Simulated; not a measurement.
# The manganese atom (sextet): density functionals in def2-TZVPP

Aim: run the manganese atom (sextet) with a set of functionals in one basis and compare levels, spin and time.

The runs use an electronic-structure code, Gaussian basis; def2-TZVPP, all electrons in the functionals, frozen cores in the correlation of double hybrids and RPA.

The runs, in order: SPW92, PBE, BLYP, revPBE, r2SCAN, B97M-V, PBE0, B3LYP, r2SCANh, r2SCAN0, BHLYP, CAM-B3LYP, wB97X-V, wB97M-V, HSE06, B2PLYP, PBE-QIDH, RPA-PBE.

4 further runs of the same task are left out: 4 set aside as unsound or not needed.

## (1) The atom

A free atom, in its lowest state of this spin that the program finds.

1 atom, charge 0, spin multiplicity 6.

No dispersion term is added; B97M-V, wB97X-V, wB97M-V hold VV10 nonlocal correlation. B3LYP takes the VWN-RPA correlation. HSE06 is the plane-wave form.

## (2) SPW92 (unrestricted)

Contents of in.yaml:

```yaml
crystal:
  periodic: [false, false, false]
  atoms:
    - {symbol: Mn, position_ang: [0.000000, 0.000000, 0.000000]}
basis:
  gaussian: {orbitals: def2-TZVPP}
magnetization: {spin_polarized: true, initial_magnetization: 5}
hamiltonian: {xc: {name: SPW92}}
```

Run with:

```bash
$ dft run in.yaml --threads 1 --pin off --events-out ev --progress --plain --max-ram 2393MiB
```

Output:

```text
Functional definition: SPW92
  name "SPW92"
  cite "Dirac, Proc. Camb. Phil. Soc. 26, 376 (1930) doi:10.1017/S0305004100016108"
  cite "Slater, Phys. Rev. 81, 385 (1951) doi:10.1103/PhysRev.81.385"
  cite "Perdew & Wang, Phys. Rev. B 45, 13244 (1992) doi:10.1103/PhysRevB.45.13244"
  exchange = slater_x
  correlation = pw_c
457 factors; their error is unknown
mean field evaluation 1: about -31246.7422 eV, gradient 5.4e1 eV
mean field evaluation 2: about -31076.3529 eV, gradient 1.9e2 eV
mean field evaluation 4: about -31252.0142 eV, gradient 3.2e1 eV
mean field evaluation 8: about -31254.8096 eV, gradient 1.8e-1 eV
mean field evaluation 16: about -31254.8070 eV, gradient 6.6e-4 eV
mean field evaluation 32: about -31253.8124 eV, gradient 4.0e-5 eV
mean field evaluation 64: about -31254.8051 eV, gradient 1.8e-1 eV
mean field evaluation 96: about -31254.8009 eV, gradient 2.3e-1 eV
mean field -31254.80703055 eV, -1148.5929731035 hartree, gradient 9.9e-6 eV, S^2 8.760821; 10 other end points of the search recorded, 0 dependent functions left out
reference -31254.80705458 eV, -1148.5929739868 hartree; 15, 10 occupied and 49, 54 virtual orbitals, 457 factors
Total energy: -31254.80705458 eV, -1148.5929739868 hartree
```

Wall time 3.2 s (1 thread of Arm Neoverse V2, shared host).

From the report: ⟨S²⟩ of the determinant 8.761 (pure sextet: 8.75).

## (3) PBE (unrestricted)

Edit in.yaml of step 2 so:

```diff
@@ -7,2 +7,3 @@
 magnetization: {spin_polarized: true, initial_magnetization: 5}
-hamiltonian: {xc: {name: SPW92}}
+hamiltonian: {xc: {name: PBE}}
+output: {orbitals: {seedname: orbitals}}
```

The command is unchanged.

Output, shortened:

```text
Functional definition: PBE
  name "PBE"
  cite "Perdew, Burke & Ernzerhof, Phys. Rev. Lett. 77, 3865 (1996) doi:10.1103/PhysRevLett.77.3865"
  parent pbe
[...]
457 factors; their error is unknown
[...]
mean field -31312.78877673 eV, -1150.7237629744 hartree, gradient 6.5e-6 eV, S^2 8.761574; 5 other end points of the search recorded, 0 dependent functions left out
reference -31312.78880291 eV, -1150.7237639362 hartree; 15, 10 occupied and 49, 54 virtual orbitals, 457 factors
Total energy: -31312.78880291 eV, -1150.7237639362 hartree
```

Wall time 12 s (1 thread of Arm Neoverse V2, shared host).

From the report: ⟨S²⟩ of the determinant 8.762 (pure sextet: 8.75).

## (4) BLYP (unrestricted)

Edit in.yaml of step 3 so:

```diff
@@ -7,3 +7,2 @@
 magnetization: {spin_polarized: true, initial_magnetization: 5}
-hamiltonian: {xc: {name: PBE}}
-output: {orbitals: {seedname: orbitals}}
+hamiltonian: {xc: {name: BLYP}}
```

Launched as before.

Output, shortened:

```text
Functional definition: BLYP
  name "BLYP"
  cite "Becke, Phys. Rev. A 38, 3098 (1988) doi:10.1103/PhysRevA.38.3098"
  cite "Lee, Yang & Parr, Phys. Rev. B 37, 785 (1988) doi:10.1103/PhysRevB.37.785"
[...]
457 factors; their error is unknown
[...]
mean field -31320.75580944 eV, -1151.0165460263 hartree, gradient 8.4e-6 eV, S^2 8.757656; 13 other end points of the search recorded, 0 dependent functions left out
reference -31320.75600526 eV, -1151.0165532225 hartree; 15, 10 occupied and 49, 54 virtual orbitals, 457 factors
Total energy: -31320.75600526 eV, -1151.0165532225 hartree
```

Run time: 10 s. Hardware: 1 thread of Arm Neoverse V2, shared host.

From the report: ⟨S²⟩ of the determinant 8.758 (pure sextet: 8.75).

## (5) revPBE (unrestricted)

Edit in.yaml of step 4 so:

```diff
@@ -7,2 +7,2 @@
 magnetization: {spin_polarized: true, initial_magnetization: 5}
-hamiltonian: {xc: {name: BLYP}}
+hamiltonian: {xc: {name: revPBE}}
```

Launched as before.

Output, shortened:

```text
Functional definition: revPBE
  name "revPBE"
  cite "Zhang & Yang, Phys. Rev. Lett. 80, 890 (1998) doi:10.1103/PhysRevLett.80.890"
  cite "Perdew, Burke & Ernzerhof, Phys. Rev. Lett. 77, 3865 (1996) doi:10.1103/PhysRevLett.77.3865"
[...]
457 factors; their error is unknown
[...]
mean field -31316.57783215 eV, -1150.8630081928 hartree, gradient 5.1e-7 eV, S^2 8.764207; 11 other end points of the search recorded, 0 dependent functions left out
reference -31316.57786465 eV, -1150.8630093870 hartree; 15, 10 occupied and 49, 54 virtual orbitals, 457 factors
Total energy: -31316.57786465 eV, -1150.8630093870 hartree
```

It took 15 s on 1 thread of Arm Neoverse V2, shared host.

From the report: ⟨S²⟩ of the determinant 8.764 (pure sextet: 8.75).

## (6) r2SCAN (unrestricted)

Edit in.yaml of step 5 so:

```diff
@@ -7,2 +7,2 @@
 magnetization: {spin_polarized: true, initial_magnetization: 5}
-hamiltonian: {xc: {name: revPBE}}
+hamiltonian: {xc: {name: r2SCAN}}
```

Launched as before.

Output, shortened:

```text
Functional definition: r2SCAN
  name "r2SCAN"
  cite "Furness, Kaplan, Ning, Perdew & Sun, J. Phys. Chem. Lett. 11, 8208 (2020) doi:10.1021/acs.jpclett.0c02405"
  cite "Furness, Kaplan, Ning, Perdew & Sun, J. Phys. Chem. Lett. 11, 9248 (2020) doi:10.1021/acs.jpclett.0c03077"
  parent r2scan
[...]
457 factors; their error is unknown
[...]
mean field -31318.86530642 eV, -1150.9470713214 hartree, gradient 9.8e-6 eV, S^2 8.780967; 12 other end points of the search recorded, 0 dependent functions left out
reference -31318.86532510 eV, -1150.9470720080 hartree; 15, 10 occupied and 49, 54 virtual orbitals, 457 factors
Total energy: -31318.86532510 eV, -1150.9470720080 hartree
```

It took 14 s on 1 thread of Arm Neoverse V2, shared host.

From the report: ⟨S²⟩ of the determinant 8.781 (pure sextet: 8.75).

## (7) B97M-V (unrestricted)

Edit in.yaml of step 6 so:

```diff
@@ -7,2 +7,2 @@
 magnetization: {spin_polarized: true, initial_magnetization: 5}
-hamiltonian: {xc: {name: r2SCAN}}
+hamiltonian: {xc: {name: B97M-V}}
```

Launched as before.

Output, shortened:

```text
Functional definition: B97M-V
  name "B97M-V"
  cite "Mardirossian & Head-Gordon, J. Chem. Phys. 142, 074111 (2015) doi:10.1063/1.4907719"
  cite "Becke, J. Chem. Phys. 107, 8554 (1997) doi:10.1063/1.475007"
  cite "Vydrov & Van Voorhis, J. Chem. Phys. 133, 244103 (2010) doi:10.1063/1.3521275"
  # Of w^i u^j: cxij and so on, Table III.
[...]
  gx(w, u) = cx00 + cx01*u + cx02*u^2 + (cx10 + cx11*u)*w
  gss(w, u) = css00 + css02*u^2 + css10*w + (css32*w^3 + css42*w^4)*u^2
  gos(w, u) = cos00 + cos01*u + cos03*u^3 + cos10*w + cos32*w^3*u^2
[...]
      + integral(e_c_pw_mod_opposite_spin*gos(b97_w_opposite, b97_u_opposite)) + vv10(b, c)
457 factors; their error is unknown
[...]
mean field -31312.40960588 eV, -1150.7098287025 hartree, gradient 1.9e-5 eV, S^2 8.765774; 9 other end points of the search recorded, 0 dependent functions left out
reference -31312.40964310 eV, -1150.7098300704 hartree; 15, 10 occupied and 49, 54 virtual orbitals, 457 factors
Total energy: -31312.40964310 eV, -1150.7098300704 hartree
```

Run time: 18 s. Hardware: 1 thread of Arm Neoverse V2, shared host.

From the report: ⟨S²⟩ of the determinant 8.766 (pure sextet: 8.75).

## (8) PBE0 (unrestricted)

Edit in.yaml of step 7 so:

```diff
@@ -7,2 +7,3 @@
 magnetization: {spin_polarized: true, initial_magnetization: 5}
-hamiltonian: {xc: {name: B97M-V}}
+hamiltonian: {xc: {name: PBE0}}
+output: {orbitals: {seedname: orbitals}}
```

Launched as before.

Output:

```text
Functional definition: PBE0
  name "PBE0"
  cite "Adamo & Barone, J. Chem. Phys. 110, 6158 (1999) doi:10.1063/1.478522"
  cite "Perdew, Burke & Ernzerhof, Phys. Rev. Lett. 77, 3865 (1996) doi:10.1103/PhysRevLett.77.3865"
  parent pbe
  parameter a = 0.25
  parameter kappa = 0.804
  parameter beta = 0.06672455060314922
  exchange = (1 - a)*pbe_x(kappa = kappa, mu = beta*pi^2/3) + a*exact_x
  correlation = pbe_c(beta = beta)
512 factors; their error is unknown
mean field evaluation 1: about -31306.9266 eV, gradient 4.9e1 eV
mean field evaluation 2: about -31212.6717 eV, gradient 1.6e2 eV
mean field evaluation 4: about -31312.2812 eV, gradient 8.7e0 eV
mean field evaluation 8: about -31312.3114 eV, gradient 5.2e0 eV
mean field evaluation 16: about -31313.8285 eV, gradient 1.0e-4 eV
mean field -31313.82847197 eV, -1150.7619710695 hartree, gradient 1.6e-5 eV, S^2 8.761166; 2 other end points of the search recorded, 0 dependent functions left out
reference -31313.82849146 eV, -1150.7619717860 hartree; 15, 10 occupied and 49, 54 virtual orbitals, 512 factors
Total energy: -31313.82849146 eV, -1150.7619717860 hartree
```

Run time: 1.5 s. Hardware: 1 thread of Arm Neoverse V2, shared host.

From the report: ⟨S²⟩ of the determinant 8.761 (pure sextet: 8.75).

## (9) B3LYP (unrestricted)

Edit in.yaml of step 8 so:

```diff
@@ -7,3 +7,2 @@
 magnetization: {spin_polarized: true, initial_magnetization: 5}
-hamiltonian: {xc: {name: PBE0}}
-output: {orbitals: {seedname: orbitals}}
+hamiltonian: {xc: {name: B3LYP}}
```

Same command.

Output, shortened:

```text
Functional definition: B3LYP
  name "B3LYP"
  cite "Stephens, Devlin, Chabalowski & Frisch, J. Phys. Chem. 98, 11623 (1994) doi:10.1021/j100096a001"
  cite "Becke, Phys. Rev. A 38, 3098 (1988) doi:10.1103/PhysRevA.38.3098"
  cite "Lee, Yang & Parr, Phys. Rev. B 37, 785 (1988) doi:10.1103/PhysRevB.37.785"
  cite "Vosko, Wilk & Nusair, Can. J. Phys. 58, 1200 (1980) doi:10.1139/p80-159"
[...]
509 factors; their error is unknown
[...]
mean field -31320.49903720 eV, -1151.0071098203 hartree, gradient 4.8e-5 eV, S^2 8.757515; 2 other end points of the search recorded, 0 dependent functions left out
reference -31320.49918447 eV, -1151.0071152323 hartree; 15, 10 occupied and 49, 54 virtual orbitals, 509 factors
Total energy: -31320.49918447 eV, -1151.0071152323 hartree
```

Wall time 1.3 s (1 thread of Arm Neoverse V2, shared host).

From the report: ⟨S²⟩ of the determinant 8.758 (pure sextet: 8.75).

## (10) r2SCANh (unrestricted)

Edit in.yaml of step 9 so:

```diff
@@ -7,2 +7,2 @@
 magnetization: {spin_polarized: true, initial_magnetization: 5}
-hamiltonian: {xc: {name: B3LYP}}
+hamiltonian: {xc: {name: r2SCANh}}
```

Launched as before.

Output, shortened:

```text
Functional definition: r2SCANh
  name "r2SCANh"
  cite "Bursch, Neugebauer, Ehlert & Grimme, J. Chem. Phys. 156, 134105 (2022) doi:10.1063/5.0086040"
  cite "Furness, Kaplan, Ning, Perdew & Sun, J. Phys. Chem. Lett. 11, 8208 (2020) doi:10.1021/acs.jpclett.0c02405"
  cite "Furness, Kaplan, Ning, Perdew & Sun, J. Phys. Chem. Lett. 11, 9248 (2020) doi:10.1021/acs.jpclett.0c03077"
  parent r2scan
[...]
469 factors; their error is unknown
[...]
mean field -31318.73548483 eV, -1150.9423004661 hartree, gradient 4.7e-5 eV, S^2 8.778619; 5 other end points of the search recorded, 0 dependent functions left out
reference -31318.73550151 eV, -1150.9423010790 hartree; 15, 10 occupied and 49, 54 virtual orbitals, 469 factors
Total energy: -31318.73550151 eV, -1150.9423010790 hartree
```

Wall time 4.3 s (1 thread of Arm Neoverse V2, shared host).

From the report: ⟨S²⟩ of the determinant 8.779 (pure sextet: 8.75).

## (11) r2SCAN0 (unrestricted)

Edit in.yaml of step 10 so:

```diff
@@ -7,2 +7,2 @@
 magnetization: {spin_polarized: true, initial_magnetization: 5}
-hamiltonian: {xc: {name: r2SCANh}}
+hamiltonian: {xc: {name: r2SCAN0}}
```

The command is unchanged.

Output, shortened:

```text
Functional definition: r2SCAN0
  name "r2SCAN0"
  cite "Bursch, Neugebauer, Ehlert & Grimme, J. Chem. Phys. 156, 134105 (2022) doi:10.1063/5.0086040"
  cite "Furness, Kaplan, Ning, Perdew & Sun, J. Phys. Chem. Lett. 11, 8208 (2020) doi:10.1021/acs.jpclett.0c02405"
  cite "Furness, Kaplan, Ning, Perdew & Sun, J. Phys. Chem. Lett. 11, 9248 (2020) doi:10.1021/acs.jpclett.0c03077"
  parent r2scan
[...]
512 factors; their error is unknown
[...]
mean field -31318.55436517 eV, -1150.9356444413 hartree, gradient 1.6e-5 eV, S^2 8.775167; 3 other end points of the search recorded, 0 dependent functions left out
reference -31318.55437913 eV, -1150.9356449546 hartree; 15, 10 occupied and 49, 54 virtual orbitals, 512 factors
Total energy: -31318.55437913 eV, -1150.9356449546 hartree
```

Wall time 4.2 s (1 thread of Arm Neoverse V2, shared host).

From the report: ⟨S²⟩ of the determinant 8.775 (pure sextet: 8.75).

[end of part 1 of 2]
